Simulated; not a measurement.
# BaGaSi: random packings, part 2 of 3

Aim: for BaGaSi, throw the atoms together at random, relax, and see how far above the crystal the cells end.

DFT PBE, scalar-relativistic, plane waves, PAW. The steps go on from the part before.

### 5 The final cell at tighter settings

Contents of input.yaml:

```yaml
crystal:
  lattice:
    - [7.988358, -0.54897, 0.557476]
    - [-0.601814, 5.327268, 0.052742]
    - [0.574984, 0.03319, 6.335989]
  atoms:
    - { symbol: Ba, position: [0.404278836, 0.2065322487, 0.7107124409] }
    - { symbol: Ba, position: [0.8032645204, 0.2741272999, 0.1095716803] }
    - { symbol: Ba, position: [0.1529922817, 0.8721792903, 0.2768883266] }
    - { symbol: Ga, position: [0.4288996535, 0.472112956, 0.204546742] }
    - { symbol: Ga, position: [0.6216364954, 0.7346720977, 0.8785407419] }
    - { symbol: Ga, position: [0.9874474757, 0.8261349895, 0.8147849985] }
    - { symbol: Si, position: [0.8260257042, 0.5113583336, 0.5958931473] }
    - { symbol: Si, position: [0.8223292554, 0.0646957777, 0.598159728] }
    - { symbol: Si, position: [0.6291944344, 0.7309333738, 0.4390916112] }
basis:
  ecutwfc: 420
kpoints:
  mp_grid: { grid: [5, 6, 5] }
hamiltonian:
  xc: pbe
scf:
  occupations: { method: gaussian, width: 0.1 }
  n_extra_bands: 8
output:
  forces: true
  stress: true
  eigenvalues: true
  populations: true
  dos:
    method: { smearing: { sigma: 0.1, scheme: gaussian } }
    projected: true
    de: 0.02
```

Run with:

```
dft run input.yaml --threads 2 --pin off --max-ram 4096MiB --backend cpu --events-out ev --progress --plain --runs-dir out
```

Log, shortened:

```text
Warning: RAYON_NUM_THREADS=2 ignored (pool sized by the plan → 2); use --threads N
scf.n_extra_bands = 8 over 41 filled bands (N_el = 81.0): the run solves 49 bands
[...]
Pseudopotentials: kind: paw
Pseudopotential: Ba, paw, valence charge 10, recommended cutoff 420 eV (normal), Ba.paw
Pseudopotential: Ga, paw, valence charge 13, recommended cutoff 420 eV (normal), Ga.paw
Pseudopotential: Si, paw, valence charge 4, recommended cutoff 420 eV (normal), Si.paw
[...]
        0.016572      -0.097843      -0.044059
        0.150792      -0.044059       0.537171
  P = ⅓ Tr σ = 0.0474 GPa (0.474 kbar)
--- Band table (eV; the first three rows and the last of 76) ---
[...]
--- Löwdin populations: 9 sites ---
  site symbol       q [e]
     0     Ba      8.2457
     1     Ba      8.2361
     2     Ba      8.3491
     3     Ga     14.1677
     4     Ga     13.5749
     5     Ga     14.0374
     6     Si      4.3624
     7     Si      4.3247
     8     Si      4.3728
  spilling = 0.016409 (of n_electrons = 81.000000)
```

Run time: 33 s. Hardware: 2 threads of Intel Xeon 6975P-C (Granite Rapids), shared host; peak memory 1 GiB.

Per atom:

```
atom  Löwdin electrons
 Ba1              8.25
 Ba2              8.24
 Ba3              8.35
 Ga4             14.17
 Ga5             13.57
 Ga6             14.04
 Si7              4.36
 Si8              4.32
 Si9              4.37
```

The Löwdin counts miss 1.33 of the 81 electrons, which the atomic orbitals do not span, so they are no charges.

From dos.tsv and pdos.tsv, broadened by 0.1 eV: states an atom by window (eV from the Fermi level), up to where the solved bands end:

```
from  to  total  Si 3p  Ga 4p  Ga 4s  Si 3s  Ba 6s
  -8  -7  0.285  0.057  0.028  0.078  0.099  0.010
  -7  -6  0.240  0.056  0.022  0.116  0.027  0.009
  -6  -5  0.177  0.050  0.019  0.057  0.039  0.005
  -5  -4  0.194  0.060  0.022  0.069  0.030  0.005
  -4  -3  0.307  0.129  0.058  0.053  0.035  0.015
  -3  -2  0.434  0.224  0.127  0.024  0.010  0.019
  -2  -1  0.653  0.256  0.273  0.031  0.013  0.022
  -1   0  0.351  0.073  0.176  0.007  0.009  0.019
   0   1  0.634  0.132  0.193  0.026  0.037  0.046
```

The projections are the largest ones alone and need not add up to the total; deeper states lie under the table's range.

In this step's main run the largest force is 0.26 eV/Å and the pressure 0.0 GPa.

Neighbours within 1.2 times the sum of the covalent radii:

```
atom → neighbour  mean count  mean length (Å)  spread (Å)
         Ba → Ba        4.67             4.33        0.39
         Ba → Ga        4.67             3.45        0.08
         Ba → Si        4.00             3.45        0.10
         Ga → Ba        4.67             3.45        0.08
         Ga → Ga        1.33             2.73        0.12
         Ga → Si        2.00             2.62        0.09
         Si → Ba        4.00             3.45        0.10
         Si → Ga        2.00             2.62        0.09
         Si → Si        2.00             2.44        0.04
```

Coordination numbers: Ba 10-fold × 1, 14-fold × 1, 16-fold × 1; Ga 7-fold × 1, 8-fold × 1, 9-fold × 1; Si 8-fold × 3.

```
energy over the crystal (meV/atom) : 196
volume over the crystal's (ratio)  : 1.092
gap on the mesh (eV)               : 0.00
```

### 6 Cell: atoms packed at random at 1.16 times the crystal's volume

3 Ba, 3 Ga, 3 Si were thrown into a skewed cell at random, at 1.16 times a reference volume of the solid, and pushed apart as soft spheres.

The cell holds 3 Ba, 3 Ga, 3 Si: a = 6.956 Å, b = 6.455 Å, c = 6.292 Å, α = 90.66°, β = 88.45°, γ = 91.72°.

### 7 Relaxing on a coarse mesh

A cheap relaxation: coarse mesh, no symmetry, loose thresholds.

Contents of input.yaml:

```yaml
crystal:
  lattice:
    - [6.954471, -0.10049, 0.089332]
    - [-0.10049, 6.45383, -0.036055]
    - [0.089332, -0.036055, 6.291406]
  atoms:
    - { symbol: Ba, position: [0.1204346717, 0.5796615298, 0.5149736929] }
    - { symbol: Ba, position: [0.6802919197, 0.0326709975, 0.5168740891] }
    - { symbol: Ba, position: [0.8729668727, 0.3463508027, 0.0239419068] }
    - { symbol: Ga, position: [0.2869053454, 0.7184037755, 0.9956897756] }
    - { symbol: Ga, position: [0.2408253473, 0.0516542304, 0.1739147672] }
    - { symbol: Ga, position: [0.3433671183, 0.2545951859, 0.8376212429] }
    - { symbol: Si, position: [0.628695646, 0.8684856706, 0.0271571807] }
    - { symbol: Si, position: [0.5467393554, 0.5962571298, 0.741061177] }
    - { symbol: Si, position: [0.1560362038, 0.0816834826, 0.5855004686] }
  symmetry: { detect: false }
basis:
  ecutwfc: 420
kpoints:
  mp_grid: { grid: [2, 2, 2], shift: [0.5, 0.5, 0.5] }
hamiltonian:
  xc: pbe
scf:
  occupations: { method: gaussian, width: 0.1 }
  lower_state_search: "off"
output:
  forces: true
  stress: true
  eigenvalues: true
relax:
  adjacent_minimum: "off"
  f_tol: 0.04
  max_steps: 70
  cell: { stress_tol: 0.3 }
```

Run with:

```
dft run input.yaml --threads 2 --pin off --max-ram 4096MiB --backend cpu --events-out ev --progress --plain --runs-dir out
```

Log, shortened:

```text
Warning: RAYON_NUM_THREADS=2 ignored (pool sized by the plan → 2); use --threads N
[...]
Pseudopotentials: kind: paw
Pseudopotential: Ba, paw, valence charge 10, recommended cutoff 420 eV (normal), Ba.paw
Pseudopotential: Ga, paw, valence charge 13, recommended cutoff 420 eV (normal), Ga.paw
Pseudopotential: Si, paw, valence charge 4, recommended cutoff 420 eV (normal), Si.paw
Functional definition: PBE
[...]
Crystal: 9 atoms, lattice volume = 282.254 Å³
[...]
relax step   8: F+E_penalty+E_count = -31108.08821335 eV  Δ(F+E_penalty+E_count) = +7.859e-2 eV  max|allowed force component| = 6.299e-1 eV/Å  Δτ_max = 0.1948 Å  P = +0.929 GPa  Ω = 249.737 Å³  energy of the carried Pulay correction = +3.093e-3 eV  (8 SCF iters, dr2 threshold 9.00e-7 eV, [...]
relax step   9: F+E_penalty+E_count = -31108.22222881 eV  Δ(F+E_penalty+E_count) = -5.542e-2 eV  max|allowed force component| = 1.318e-1 eV/Å  Δτ_max = 0.0974 Å  P = +0.020 GPa  Ω = 252.852 Å³  energy of the carried Pulay correction = +2.781e-3 eV  (10 SCF iters, accepted)
```

### 8 More of the same log: atoms packed at random at 1.16 times the crystal's volume

Output, continued:

```text
relax step  10: F+E_penalty+E_count = -31108.26149836 eV  Δ(F+E_penalty+E_count) = -3.927e-2 eV  max|allowed force component| = 9.246e-2 eV/Å  Δτ_max = 0.0937 Å  P = +0.165 GPa  Ω = 249.785 Å³  energy of the carried Pulay correction = +3.088e-3 eV  (7 SCF iters, dr2 threshold 9.00e-7 eV, accepted)
relax step  11: F+E_penalty+E_count = -31108.26813813 eV  Δ(F+E_penalty+E_count) = -6.640e-3 eV  max|allowed force component| = 5.769e-2 eV/Å  Δτ_max = 0.0876 Å  P = +0.131 GPa  Ω = 249.019 Å³  energy of the carried Pulay correction = +3.166e-3 eV  (7 SCF iters, dr2 threshold 5.34e-7 eV, accepted)
relax step  12: F+E_penalty+E_count = -31108.27250507 eV  Δ(F+E_penalty+E_count) = -4.367e-3 eV  max|allowed force component| = 5.263e-2 eV/Å  Δτ_max = 0.0465 Å  P = +0.034 GPa  Ω = 249.435 Å³  energy of the carried Pulay correction = +3.124e-3 eV  (7 SCF iters, dr2 threshold 2.08e-7 eV, accepted)
relax step  13: F+E_penalty+E_count = -31108.27387379 eV  Δ(F+E_penalty+E_count) = -1.369e-3 eV  max|allowed force component| = 1.357e-2 eV/Å  Δτ_max = 0.0164 Å  P = -0.004 GPa  Ω = 249.564 Å³  energy of the carried Pulay correction = +3.111e-3 eV  (5 SCF iters, dr2 threshold 1.73e-7 eV, accepted)
Initial wavefunctions: pseudopotential atomic-orbital guess (no wavefunctions were taken with the density)
iter 1 solved again at ethr=8.61e-8 eV; its pass at ethr=3.10e-3 eV (dr2=6.97e-5 eV) is discarded
SCF iter   1: F=—  HF=-31108.267556 eV  |F-HF|=—  |Δ(HF+E_count)|=         —  Δρ=6.57e-4  dr2=3.43e-5  ethr=8.61e-8  ⟨swp⟩=3.0  Hψ=1526  notcnv=0
preconditioner: auto → Resta (q_TF=auto, 2.262 Å⁻¹)  ε∞=3.8  [insulator: Δε(μ)=0.227 eV  Ē_g=12.264 eV  σ=0.100 eV  W_gap=0.89  n_scr=52 (ndim 8)  ℏωp=20.4 eV  f_vac=0.000  D(μ)=1.88/eV (n_scr^D=6)  ε∞_Penn≈3.8]
SCF iter   2: F=—  HF=-31108.273330 eV  |F-HF|=—  |Δ(HF+E_count)|=   5.77e-3  Δρ=3.42e-4  dr2=1.70e-5  ethr=4.23e-8  ⟨swp⟩=2.0  Hψ=350  notcnv=0
SCF iter   3: F=—  HF=-31108.275180 eV  |F-HF|=—  |Δ(HF+E_count)|=   1.85e-3  Δρ=8.33e-5  dr2=7.35e-7  ethr=2.10e-8  ⟨swp⟩=2.0  Hψ=349  notcnv=0
SCF iter   4: F=—  HF=-31108.275255 eV  |F-HF|=—  |Δ(HF+E_count)|=   7.49e-5  Δρ=5.06e-6  dr2=4.39e-8  ethr=9.08e-10  ⟨swp⟩=2.0  Hψ=350  notcnv=0
SCF iter   5: F=—  HF=-31108.275255 eV  |F-HF|=—  |Δ(HF+E_count)|=   1.99e-7  Δρ=1.70e-6  dr2=6.75e-9  ethr=5.42e-11  ⟨swp⟩=2.0  Hψ=350  notcnv=0
SCF iter   6: F=-31108.275255 eV  HF=-31108.275255 eV  |F-HF|=1.84e-8  |Δ(HF+E_count)|=   8.04e-9  Δρ=1.17e-6  dr2=1.56e-9  ethr=4.00e-12  ⟨swp⟩=6.0  Hψ=844  notcnv=0
SCF 14 converged in 6 iterations: F = -31108.275255 eV  dr2 = 1.56e-9
relax step  14: F+E_penalty+E_count = -31108.27525474 eV  Δ(F+E_penalty+E_count) = -1.381e-3 eV  max|allowed force component| = 1.394e-2 eV/Å  Δτ_max = 0.0000 Å  P = +0.015 GPa  Ω = 249.564 Å³  stress off target by 5.81e-2 GPa  SCF on the basis re-selected at this cell (its energy is not comparable with the rows above)  (6 SCF iters)
basis re-selected at this cell: Δ(F+E_penalty+E_count) = -1.381e-3 eV, ΔP = +0.019 GPa vs the last step (what re-selecting the basis moved, of the pressure what is left beyond the Pulay correction that the steps carried, after the strain that the cell walked since its last selection, with what the two solves' SCF thresholds leave and, on support functions, any second-order correction that the steps lacked; it is no measure of the basis error at this ecutwfc). This SCF's stress stands 5.81e-2 GPa from its target on what of the cell is left free (relax.cell.stress_tol is 3.00e-1 GPa) and its largest allowed force component is 1.39e-2 eV/Å (relax.f_tol is 4.00e-2 eV/Å): within both
SCF converged after 6 iterations
Free energy (F): -31108.275255 eV
Harris-Foulkes:  -31108.275255 eV  (|F-HF|=1.84e-8)
Internal energy: -31108.265862 eV  (E = F + TS)
E sigma→0 (E₀):  -31108.270558 eV
Entropy (-TS):   -0.009393 eV (-1.044 meV/atom)
Fermi energy:    8.340790 eV
--- Per-component energies (eV) ---
  E_band       = -280.965861
  E_kinetic    = 969.674246
  E_local      = -8298.779800  (includes V_loc(G=0)·N_el)
  E_nonlocal   = 1516.492961
  E_hartree    = 3794.548048
  E_xc         = -877.890606
  E_vxc        = -721.981016  (∫ρ·V_xc dr)
  E_paw        = -23174.295053  (= ΣΔE_a)
  E_vpaw       = -1335.468724  (= ΣTr[D̂ρ^β])
  E_aug_tail   = -0.000347  (compensation charges beyond the density's cutoff)
  E_ewald      = -5038.015311
  E_smearing   = -0.009393  (= −TS)
  E_closure    = -0.000000  (closes the sum)
  Σ components = -31108.275255   (vs F -31108.275255, Δ=0.00e0)
--- Forces (eV/Å), atoms counted from 1 ---
  atom   1  Ba     0.00016247     0.00028378    -0.00344695
  atom   2  Ba     0.00402067    -0.00026253    -0.00747296
  atom   3  Ba     0.00400530    -0.00239677     0.00485668
  atom   4  Ga    -0.00166218     0.00253314     0.00323689
  atom   5  Ga     0.00253457     0.00303746    -0.01132988
  atom   6  Ga     0.00843258     0.00447848    -0.00093680
  atom   7  Si    -0.00470849    -0.00717852    -0.00963662
  atom   8  Si    -0.00852463    -0.00189255     0.01079489
  atom   9  Si    -0.00426141     0.00140123     0.01393667
  max |Σ_I F_I| component: 3.71e-6 eV/Å
--- Stress (GPa, compression-positive) ---
        0.028240      -0.016340       0.033642
       -0.016340       0.009671      -0.005560
        0.033642      -0.005560       0.005616
  P = ⅓ Tr σ = 0.0145 GPa (0.145 kbar)
--- Band table (eV) ---
  k-point 0: bands = ["-19.8065", "-19.7638", "-19.6241", "-6.6172", "-6.5623", "-6.5244", "-6.5164", "-6.4967", "-6.4761", "-6.4569", "-6.4441", "-6.4293", "-6.3968", "-6.3744", "-6.3695", "-6.3505", "-6.3284", "-6.2851", "-5.6272", "-5.2948", "-5.2217", "-5.1504", "-5.0474", "-4.9053", "-4.8725", "-4.8094", "-4.6888", "-1.0169", "0.0701", "1.5789", "2.2368", "3.0529", "4.7035", "5.4859", "5.9770", "6.3817", "6.5840", "6.9062", "7.1066", "7.7666", "8.7039", "8.8618", "9.2760", "9.8973", "10.1890", "10.3058", "10.3879", "10.7708", "11.0141", "11.1690"]
  k-point 1: bands = ["-19.8006", "-19.7700", "-19.6238", "-6.6148", "-6.5611", "-6.5265", "-6.5142", "-6.4933", "-6.4758", "-6.4567", "-6.4496", "-6.4289", "-6.3978", "-6.3750", "-6.3666", "-6.3519", "-6.3301", "-6.2838", "-5.5740", "-5.3363", "-5.2321", "-5.1283", "-5.0632", "-4.9451", "-4.8701", "-4.7855", "-4.7127", "-0.9766", "0.3057", "1.1009", "2.4961", "3.3548", "4.2402", "5.5085", "5.9790", "6.2502", "6.5947", "7.0088", "7.4123", "7.7452", "8.4485", "9.0693", "9.3175", "9.3668", "9.7787", "10.2114", "10.4261", "10.5188", "10.9532", "11.1944"]
  k-point 2: bands = ["-19.8039", "-19.7674", "-19.6231", "-6.6146", "-6.5616", "-6.5258", "-6.5152", "-6.4940", "-6.4758", "-6.4571", "-6.4492", "-6.4285", "-6.3992", "-6.3749", "-6.3659", "-6.3529", "-6.3304", "-6.2838", "-5.5605", "-5.2779", "-5.2337", "-5.1862", "-5.0593", "-4.9587", "-4.8697", "-4.7781", "-4.7165", "-1.0261", "0.2860", "1.1337", "2.3905", "3.5099", "4.3494", "5.6922", "6.0360", "6.2260", "6.6605", "6.7883", "7.1841", "7.6104", "8.2214", "9.2412", "9.4647", "9.7587", "9.9885", "10.1610", "10.2015", "10.6104", "10.9073", "11.2878"]
  k-point 3: bands = ["-19.7995", "-19.7710", "-19.6239", "-6.6172", "-6.5628", "-6.5246", "-6.5164", "-6.4971", "-6.4759", "-6.4568", "-6.4436", "-6.4293", "-6.3969", "-6.3748", "-6.3678", "-6.3508", "-6.3275", "-6.2847", "-5.6392", "-5.2868", "-5.2129", "-5.1058", "-5.0561", "-4.9910", "-4.8385", "-4.8122", "-4.6911", "-0.9232", "0.0900", "1.4976", "2.0837", "3.1397", "4.7483", "5.7292", "6.0303", "6.2399", "6.5849", "6.8345", "7.1497", "7.5665", "8.1927", "8.9713", "9.4256", "9.5624", "10.0356", "10.3064", "10.4144", "10.9212", "11.0484", "11.4475"]
--- Relaxed structure (13 steps of the walk, 12 accepted, 1 SCFs on fresh bases) ---
  F+E_penalty+E_count = -31108.27525474 eV   max|allowed force component| = 1.394e-2 eV/Å   (the final SCF, on the basis selected at the relaxed cell)
  cell:  # Å, volume = 249.5645 Å³
    - [6.709765822386076, 0.07603430332120403, 1.1001136257310635]
    - [0.06316195709864825, 6.325905330641769, -0.29982837878281166]
    - [0.9991910647418591, -0.27734524129325977, 6.058312169674625]
  atoms:
    - { symbol: Ba, position: [0.1796568903032411, 0.5708789738597277, 0.4441423913216419] }
    - { symbol: Ba, position: [0.6950811510545273, -0.002763450283924846, 0.5074585095019335] }
    - { symbol: Ba, position: [0.7801527050301892, 0.34692149655185556, 0.07094502834986946] }
    - { symbol: Ga, position: [0.2358205009996126, 0.7884034061819256, 0.9178633406016272] }
    - { symbol: Ga, position: [0.30373724881802666, 0.0707478553111933, 0.21725610626556552] }
    - { symbol: Ga, position: [0.30425005225200996, 0.3276024960948634, 0.8920912570908004] }
    - { symbol: Si, position: [0.61090010474668, 0.8087689268450822, 0.012606123316011034] }
    - { symbol: Si, position: [0.5999117118410466, 0.5494700629624802, 0.6987369140919059] }
    - { symbol: Si, position: [0.16675211525466757, 0.06973303727679683, 0.6556346302606472] }
```

Wall time 35 s (2 threads of Intel Xeon 6975P-C (Granite Rapids), shared host); peak memory 0.57 GiB.

Step by step:

```
step  energy from step 1 (eV/cell)  largest force component (eV/Å)  pressure (GPa)  volume (Å³)
   1                        0.0000                          0.9772           -0.27       282.25
   2                       -0.6315                          0.6028           -0.10       277.34
   3                       -1.0885                          0.2584           -0.07       271.99
   4                       -1.4044                          0.5258           -0.12       267.45
   5                       -1.7120                          0.5362           -0.33       263.61
   6                       -1.9826                          0.2915           -0.27       259.23
   7                       -2.1489                          0.2190           -0.12       255.76
  8x                       -2.0703                          0.6299            0.93       249.74
   9                       -2.2043                          0.1318            0.02       252.85
  10                       -2.2436                          0.0925            0.16       249.79
  11                       -2.2502                          0.0577            0.13       249.02
  12                       -2.2546                          0.0526            0.03       249.43
  13                       -2.2560                          0.0136            0.00       249.56
  14                       -2.2573                          0.0139            0.01       249.56
```

Step 1 is the start. Step 14 repeats the geometry before on a plane-wave basis chosen anew for that cell, so the energy can jump there without any move; the table keeps such jumps. 1 step was tried and not accepted (marked x).

| input's cell | before | after | change |
| --- | --- | --- | --- |
| a (Å) | 6.956 | 6.800 | -2.2 % |
| b (Å) | 6.455 | 6.333 | -1.9 % |
| c (Å) | 6.292 | 6.146 | -2.3 % |
| α (°) | 90.66 | 95.17 | +4.51° |
| β (°) | 88.45 | 71.37 | -17.07° |
| γ (°) | 91.72 | 89.24 | -2.49° |
| volume (Å³/atom) | 31.36 | 27.73 | -11.6 % |

The atom that moved most is Ga4, by 0.83 Å, apart from the change of the cell.

(Part 2 of 3 ends here.)
